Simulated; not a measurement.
# LiCl: energies, forces and stress near the listed structure, part 2 of 2

A set of self-consistent runs on LiCl under moves of single atoms, random distortions, further strains and shifts, swapped elements, to map its energy surface near the listed cell.

DFT PBE, scalar-relativistic, plane waves, PAW. Earlier steps stand in the parts before.

### 7 Changing settings: ecutwfc 400 eV, mixing.algorithm broyden, mixing.beta 0.1, mixing.ndim 8

The COD entry's cell or inner coordinates are ideal or old and differ from later refinements, so a difference from it is no clean test against experiment.

input.yaml

```yaml
crystal:
  lattice:
    - [0.1930238376, 2.5053601584, 2.5053601584]
    - [2.7200818656, -0.0573736812, 2.7557576772]
    - [2.7200818656, 2.7557576772, -0.0573736812]
  atoms:
    - { symbol: Li, position: [0.0, 0.0, 0.0] }
    - { symbol: Cl, position: [0.5, 0.5, 0.5] }
basis:
  ecutwfc: "400 eV"
kpoints:
  mp_grid: { grid: [8, 8, 8] }
hamiltonian:
  xc: pbe
scf:
  occupations: { method: gaussian, width: 0.02 }
  mixing: { algorithm: broyden, beta: 0.1, ndim: 8 }
output:
  forces: true
  eigenvalues: true
  stress: true
```

The run is started by

```
$ dft run input.yaml --threads 1 --pin off --max-ram 1331MiB --backend cpu --events-out ev --progress --plain --runs-dir out
```

What it wrote:

```text
Warning: basis.ecutwfc = 400 eV is below the records' recommended 420 eV, and the density's cutoff is lower with it unless basis.ecutrho_ratio is high enough to keep the records' density cutoff: compare with a run at a higher cutoff
Warning: RAYON_NUM_THREADS=1 ignored (pool sized by the plan → 1); use --threads N
Engine: dft, x86_64-unknown-linux-gnu
Pseudopotentials: kind: paw
Pseudopotential: Li, paw, valence charge 3, recommended cutoff 420 eV (normal), Li.paw
Pseudopotential: Cl, paw, valence charge 7, recommended cutoff 420 eV (normal), Cl.paw
Functional definition: PBE
  parameter kappa = 0.804
  parameter beta = 0.06672455060314922
  exchange = pbe_x(kappa = kappa, mu = beta*pi^2/3)
  correlation = pbe_c(beta = beta)
Crystal: 2 atoms, lattice volume = 36.877 Å³
Basis set: ecut = 400 eV, 671 PW (Γ), exchange–correlation on 48×54×54 points (8 copies of the dense FFT grid, shifted against one another)
Bands: 9, of which v1, the nominal top of the filled ones, is band 5 counted from 1 (4 counted from 0)
Symmetry: 4 space group operations
Space group: C2/m (ITA 12), of the structure as read, at distance tolerance 3.3e-5 Å
k-points: 150 of 512
Non-local potential: Li, projectors of the file, l = 0: 3, l = 1: 2, l = 2: 1
Non-local potential: Cl, projectors of the file, l = 0: 2, l = 1: 2, l = 2: 2
PAW form: soft (Blöchl's): semilocal exchange-correlation on the pseudo side does not see the compensation charge
PAW one-centre angular grid: Li, 110 points (default); XC on 64 Gauss nodes
PAW one-centre angular grid: Cl, 110 points (default); XC on 64 Gauss nodes
Initial density: superposition of atomic densities (neutral atoms: chi_scale 0, normalization atom), corrected by the library's trained network
Initial wavefunctions: pseudopotential atomic-orbital guess
Functional: x = pbe(κ = 0.804, μ = 0.2195149727645171), c = pbe(β = 0.06672455060314922)
SCF iter   1: F=—  HF=-1287.757517 eV  |F-HF|=—  |Δ(HF+E_count)|=         —  Δρ=2.59e-4  dr2=1.74e-5  ethr=1.77e-3  ⟨swp⟩=6.7  Hψ=9543  notcnv=0
preconditioner: auto → none  [insulator: Δε(μ)=5.329 eV  Ē_g=13.640 eV  σ=0.020 eV  W_gap=1.00  n_scr=6 (ndim 8)  ℏωp=17.3 eV  f_vac=0.000  D(μ)=0.00/eV (n_scr^D=0)  ε∞_Penn≈2.6]
SCF iter   2: F=—  HF=-1287.757599 eV  |F-HF|=—  |Δ(HF+E_count)|=   8.28e-5  Δρ=3.48e-4  dr2=6.32e-5  ethr=1.74e-7  ⟨swp⟩=2.7  Hψ=3877  notcnv=0  κ⁻¹=1.0e0(r=1)
SCF iter   3: F=—  HF=-1287.757599 eV  |F-HF|=—  |Δ(HF+E_count)|=   7.16e-7  Δρ=3.46e-4  dr2=6.25e-5  ethr=1.74e-7  ⟨swp⟩=1.0  Hψ=1350  notcnv=0  κ⁻¹=4.8e-6(r=2)
SCF iter   4: F=—  HF=-1287.757512 eV  |F-HF|=—  |Δ(HF+E_count)|=   8.70e-5  Δρ=1.53e-4  dr2=8.25e-6  ethr=1.74e-7  ⟨swp⟩=2.0  Hψ=1950  notcnv=0  κ⁻¹=3.6e-8(r=3)
SCF iter   5: F=—  HF=-1287.757509 eV  |F-HF|=—  |Δ(HF+E_count)|=   2.52e-6  Δρ=1.11e-4  dr2=4.67e-6  ethr=8.25e-8  ⟨swp⟩=1.0  Hψ=1350  notcnv=0  κ⁻¹=1.7e-8(r=4)
SCF iter   6: F=—  HF=-1287.757508 eV  |F-HF|=—  |Δ(HF+E_count)|=   1.37e-6  Δρ=3.40e-5  dr2=6.85e-7  ethr=4.67e-8  ⟨swp⟩=2.0  Hψ=1927  notcnv=0  κ⁻¹=1.6e-8(r=5)
SCF iter   7: F=-1287.757508 eV  HF=-1287.757508 eV  |F-HF|=5.71e-8  |Δ(HF+E_count)|=   1.25e-7  Δρ=1.18e-5  dr2=7.84e-8  ethr=1.00e-9  ⟨swp⟩=2.2  Hψ=4674  notcnv=0
SCF 1 converged in 7 iterations: F = -1287.757508 eV  dr2 = 7.84e-8
SCF converged after 7 iterations
Stability not checked: this state was not tested for a lower state beside it, because the mixer in use, unlike msr1, does not test its closes by its own steps (another_mixer; see scf.mixing.algorithm and scf.lower_state_search)
Free energy (F): -1287.757508 eV
Harris-Foulkes:  -1287.757508 eV  (|F-HF|=5.71e-8)
Internal energy: -1287.757508 eV  (E = F + TS)
E sigma→0 (E₀):  -1287.757508 eV
Fermi energy:    4.095651 eV
--- Per-component energies (eV) ---
  E_band       = -109.175731
  E_kinetic    = 182.742204
  E_local      = -343.131835  (includes V_loc(G=0)·N_el)
  E_nonlocal   = -4.842622
  E_hartree    = 101.071856
  E_xc         = -118.270735
  E_vxc        = -136.382303  (∫ρ·V_xc dr)
  E_paw        = -680.372515  (= ΣΔE_a)
  E_vpaw       = -9.708920  (= ΣTr[D̂ρ^β])
  E_aug_tail   = 0.000044  (compensation charges beyond the density's cutoff)
  E_ewald      = -424.953906
  E_smearing   = -0.000000  (= −TS)
  E_closure    = -0.000000  (closes the sum)
  Σ components = -1287.757508   (vs F -1287.757508, Δ=0.00e0)
--- Forces (eV/Å), atoms counted from 1 ---
  atom   1  Li     0.00000000     0.00000000     0.00000000
  atom   2  Cl     0.00000000     0.00000000     0.00000000
  max |Σ_I F_I| component: 1.97e-31 eV/Å
--- Stress (GPa, compression-positive) ---
       -2.027873      -1.319846      -1.319846
       -1.319846      -1.889917       2.325938
       -1.319846       2.325938      -1.889917
  P = ⅓ Tr σ = -1.9359 GPa (-19.359 kbar)
--- Band table (eV; the first three rows and the last of 150) ---
  k-point 0: bands = ["-42.7434", "-12.1008", "0.7819", "0.8714", "1.4312", "6.7601", "11.8693", "12.3057", "14.2922"]
  k-point 1: bands = ["-42.7431", "-12.0460", "0.3886", "0.8418", "1.3591", "7.2047", "11.5048", "12.2087", "13.4963"]
  k-point 2: bands = ["-42.7426", "-11.9082", "-0.4964", "0.8322", "1.2568", "7.8406", "11.2282", "11.4190", "12.4094"]
  k-point 149: bands = ["-42.7416", "-11.6426", "-1.4981", "0.7158", "1.0324", "7.6069", "10.0125", "11.3153", "12.8260"]
```

Wall time 2 s (1 thread of an x86-64 CPU, shared host); peak memory 0.39 GiB.

```
    run     ending  energy change  pressure (GPa)  gap (eV)  force (eV/Å)  cycles   time
 step 6  converged              0            -1.9      5.33          0.00       6  2.2 s
variant  converged   0.0 meV/atom            -1.9      5.33          0.00       7    2 s
```

Changing the cutoff and mixing leaves the energy as it was (0.0 meV/atom).

### 8 A random distortion, cell strained

What differs from the listed cell: strain xx, yy, zz, yz, xz, xy = -0.6, +0.0, +0.2, +0.1, -0.3, +0.2 %; atoms moved by 0.06 Å root mean square, at most 0.06 Å.

input.yaml

```yaml
crystal:
  lattice:
    - [-0.0043857396, 2.5680685404, 2.572326042]
    - [2.5401895992, 0.0063862524, 2.56155405]
    - [2.5524235044, 2.5695304536, -0.0058476528]
  atoms:
    - { symbol: Li, position: [0.0074392926, 0.0149409691, -0.0081645066] }
    - { symbol: Cl, position: [0.4925607074, 0.4850590309, 0.5081645066] }
basis:
  ecutwfc: 420
kpoints:
  mp_grid: { grid: [8, 8, 8] }
hamiltonian:
  xc: pbe
scf:
  occupations: { method: gaussian, width: 0.02 }
output:
  forces: true
  stress: true
  eigenvalues: true
```

The run is started by

```
$ dft run input.yaml --threads 1 --pin off --max-ram 1331MiB --backend cpu --events-out ev --progress --plain --runs-dir out
```

What it wrote (excerpt; [...] marks lines left out):

```text
Warning: RAYON_NUM_THREADS=1 ignored (pool sized by the plan → 1); use --threads N
[...]
[... 4 set-up lines as earlier in the session ...]
[...]
Crystal: 2 atoms, lattice volume = 33.605 Å³
Basis set: ecut = 420 eV, 645 PW (Γ), exchange–correlation on 50×50×50 points (8 copies of the dense FFT grid, shifted against one another)
Bands: 9, of which v1, the nominal top of the filled ones, is band 5 counted from 1 (4 counted from 0)
[... 2 set-up lines as earlier in the session ...]
k-points: 260 of 512 (time reversal used)
[...]
SCF iter   1: F=—  HF=-1287.828027 eV  |F-HF|=—  |Δ(HF+E_count)|=         —  Δρ=2.54e-4  dr2=1.86e-5  ethr=1.77e-3  ⟨swp⟩=7.3  Hψ=17164  notcnv=0
[...]
SCF iter   6: F=-1287.827904 eV  HF=-1287.827904 eV  |F-HF|=2.65e-9  |Δ(HF+E_count)|=   1.37e-8  Δρ=2.93e-6  dr2=3.78e-9  ethr=4.27e-10  ⟨swp⟩=1.6  Hψ=6986  notcnv=0
[...]
SCF converged after 6 iterations
Free energy (F): -1287.827904 eV
[...]
E sigma→0 (E₀):  -1287.827904 eV
Fermi energy:    4.923157 eV
[...]
--- Forces (eV/Å), atoms counted from 1 ---
  atom   1  Li    -0.02586740     0.00226141    -0.08041538
  atom   2  Cl     0.02586480    -0.00226154     0.08040718
[...]
--- Stress (GPa, compression-positive) ---
        0.720797      -0.078432       0.155623
       -0.078432       0.447387      -0.045905
        0.155623      -0.045905       0.945340
  P = ⅓ Tr σ = 0.7045 GPa (7.045 kbar)
--- Band table (eV; the first three rows and the last of 260) ---
  k-point 0: bands = ["-41.7467", "-11.6754", "1.7040", "1.7385", "1.7616", "8.0847", "13.4430", "13.4738", "13.5533"]
[...]
```

Run time: 5 s. Hardware: 1 thread of an x86-64 CPU, shared host; peak memory 0.44 GiB.

### 9 Changed: symmetry.detect false, scf.algorithm direct_min, eigensolver.kind davidson

input.yaml, as its differences from that of step 8:

```diff
@@ -8,2 +8,3 @@
     - { symbol: Cl, position: [0.4925607074, 0.4850590309, 0.5081645066] }
+  symmetry: { detect: false }
 basis:
@@ -16,5 +17,7 @@
   occupations: { method: gaussian, width: 0.02 }
+  algorithm: direct_min
+  eigensolver: { kind: davidson }
 output:
   forces: true
+  eigenvalues: true
   stress: true
-  eigenvalues: true
```

The run is started by

```
$ dft run input.yaml --threads 1 --pin off --max-ram 1331MiB --backend cpu --events-out ev --progress --plain --runs-dir out
```

What it wrote (excerpt; [...] marks lines left out):

```text
Warning: RAYON_NUM_THREADS=1 ignored (pool sized by the plan → 1); use --threads N
[...]
[... 4 set-up lines as earlier in the session ...]
[...]
Crystal: 2 atoms, lattice volume = 33.605 Å³
Basis set: ecut = 420 eV, 645 PW (Γ), exchange–correlation on 50×50×50 points (8 copies of the dense FFT grid, shifted against one another)
Bands: 9, of which v1, the nominal top of the filled ones, is band 5 counted from 1 (4 counted from 0)
[... 1 set-up line as earlier in the session ...]
k-points: 260 of 512 (time reversal used)
[...]
SCF iter   1: F=—  HF=-1287.827963 eV  |F-HF|=—  |Δ(HF+E_count)|=         —  Δρ=2.31e-4  dr2=1.67e-5  ethr=1.77e-3  ⟨swp⟩=8.3  Hψ=12157  notcnv=0
[...]
SCF iter   4: F=-1287.827904 eV  HF=-1287.827904 eV  |F-HF|=6.37e-12  |Δ(HF+E_count)|=   4.70e-8  Δρ=6.52e-7  dr2=1.19e-10  ethr=1.23e-9  ⟨swp⟩=2.0  Hψ=3646  notcnv=0  defer=2
[...]
SCF converged after 4 iterations
Stability not checked: this state was not tested for a lower state beside it, because a direct minimisation reached the state, and no test of it is asked (direct_minimisation; see scf.lower_state_search)
Free energy (F): -1287.827904 eV
[...]
E sigma→0 (E₀):  -1287.827904 eV
Fermi energy:    4.923197 eV
[...]
--- Forces (eV/Å), atoms counted from 1 ---
  atom   1  Li    -0.02586599     0.00226159    -0.08040709
  atom   2  Cl     0.02586555    -0.00226137     0.08041130
[...]
--- Stress (GPa, compression-positive) ---
        0.720884      -0.078432       0.155624
       -0.078432       0.447465      -0.045903
        0.155624      -0.045903       0.945392
  P = ⅓ Tr σ = 0.7046 GPa (7.046 kbar)
--- Band table (eV; the first three rows and the last of 260) ---
  k-point 0: bands = ["-41.7468", "-11.6754", "1.7040", "1.7385", "1.7616", "8.0848", "13.4431", "13.4739", "13.5533"]
[...]
```

Run time: 7.4 s. Hardware: 1 thread of an x86-64 CPU, shared host; peak memory 0.48 GiB.

```
    run     ending  energy change  pressure (GPa)  gap (eV)  force (eV/Å)  cycles   time
 step 8  converged              0             0.7      6.32          0.08       6    5 s
variant  converged   0.0 meV/atom             0.7      6.32          0.08       4  7.4 s
```

The changed use of symmetry and solver doesn't alter the result here (within 0.5 meV/atom). Cost: 4 SCF cycles against 6, 7.4 s against 5 s.

### 10 Random moves and strain, cell strained

Against the listed cell: strain xx, yy, zz, yz, xz, xy = -1.8, -0.3, -0.5, -2.0, -0.7, -0.3 %; atoms moved by 0.25 Å root mean square, at most 0.25 Å.

input.yaml

```yaml
crystal:
  lattice:
    - [-0.0275968176, 2.5049241492, 2.5018464372]
    - [2.4984866016, -0.0599897364, 2.534239356]
    - [2.5086943464, 2.5475248128, -0.0701974812]
  atoms:
    - { symbol: Li, position: [-0.0225576662, -0.0689167797, 0.0511646314] }
    - { symbol: Cl, position: [0.5225576662, 0.5689167797, 0.4488353686] }
basis:
  ecutwfc: 420
kpoints:
  mp_grid: { grid: [8, 8, 8] }
hamiltonian:
  xc: pbe
scf:
  occupations: { method: gaussian, width: 0.02 }
output:
  forces: true
  stress: true
  eigenvalues: true
```

The run is started by

```
$ dft run input.yaml --threads 1 --pin off --max-ram 1331MiB --backend cpu --events-out ev --progress --plain --runs-dir out
```

What it wrote (excerpt; [...] marks lines left out):

```text
Warning: RAYON_NUM_THREADS=1 ignored (pool sized by the plan → 1); use --threads N
[...]
[... 4 set-up lines as earlier in the session ...]
[...]
Crystal: 2 atoms, lattice volume = 32.843 Å³
Basis set: ecut = 420 eV, 631 PW (Γ), exchange–correlation on 48×48×48 points (8 copies of the dense FFT grid, shifted against one another)
Bands: 9, of which v1, the nominal top of the filled ones, is band 5 counted from 1 (4 counted from 0)
[... 2 set-up lines as earlier in the session ...]
k-points: 260 of 512 (time reversal used)
[...]
SCF iter   1: F=—  HF=-1287.652466 eV  |F-HF|=—  |Δ(HF+E_count)|=         —  Δρ=6.49e-4  dr2=1.31e-4  ethr=1.77e-3  ⟨swp⟩=6.5  Hψ=17018  notcnv=0
[...]
SCF iter   6: F=-1287.652271 eV  HF=-1287.652271 eV  |F-HF|=6.04e-9  |Δ(HF+E_count)|=   3.93e-8  Δρ=4.61e-6  dr2=8.57e-9  ethr=1.00e-9  ⟨swp⟩=4.0  Hψ=6760  notcnv=0
[...]
SCF converged after 6 iterations
Free energy (F): -1287.652271 eV
[...]
E sigma→0 (E₀):  -1287.652271 eV
Fermi energy:    5.110802 eV
[...]
--- Forces (eV/Å), atoms counted from 1 ---
  atom   1  Li     0.00877928    -0.02421619     1.08254111
  atom   2  Cl    -0.00878809     0.02422596    -1.08253537
[...]
--- Stress (GPa, compression-positive) ---
        1.285218       0.155726      -0.117188
        0.155726       1.631658       1.379443
       -0.117190       1.379441      12.481909
  P = ⅓ Tr σ = 5.1329 GPa (51.329 kbar)
--- Band table (eV; the first three rows and the last of 260) ---
  k-point 0: bands = ["-41.3667", "-11.6137", "1.6626", "1.9244", "1.9595", "8.2621", "12.7572", "13.0185", "13.9441"]
[...]
```

Wall time 4.4 s (1 thread of an x86-64 CPU, shared host); peak memory 0.42 GiB.

### 11 Results

The summary covers parts 1 to 2.

```
step                                                case  energy (meV/atom)  pressure (GPa)  largest force (eV/Å)  gap on the mesh (eV)
                                listed cell, run earlier                  0             0.4                  0.00                  6.33
   2                             a single atom displaced              +39.4             2.3                  0.61                  6.25
   3                          a change within a subgroup              +20.4            -1.9                  0.07                  5.67
   5  substitution of an element, cell strained: Li → Cs                n/a             6.9                  0.00                  4.88
   6                      a distortion of lower symmetry              +37.9            -1.9                  0.00                  5.33
   8                  a random distortion, cell strained               +2.7             0.7                  0.08                  6.32
  10              random moves and strain, cell strained              +90.6             5.1                  1.08                  6.30
```

Energies are counted from the listed cell, with the smearing taken to zero. Other atoms or functionals have another zero of energy (n/a). 

The listed cell carries 0.4 GPa and forces up to 0.00 eV/Å at this level, so it is close to this functional's equilibrium. The lowest comparable point ties with the listed cell within 3 meV/atom. The costliest is step 10, at 91 meV/atom. Among the distorted cells of the listed formula and level the largest force, 1.08 eV/Å, comes in step 10, shared by 2 atoms. Among the distorted cells of the listed formula and level the gap runs from 5.33 eV to 6.32 eV.

The gaps are Kohn-Sham values of a semilocal functional, not quasiparticle or optical gaps. Such gaps usually fall short of the measured ones.
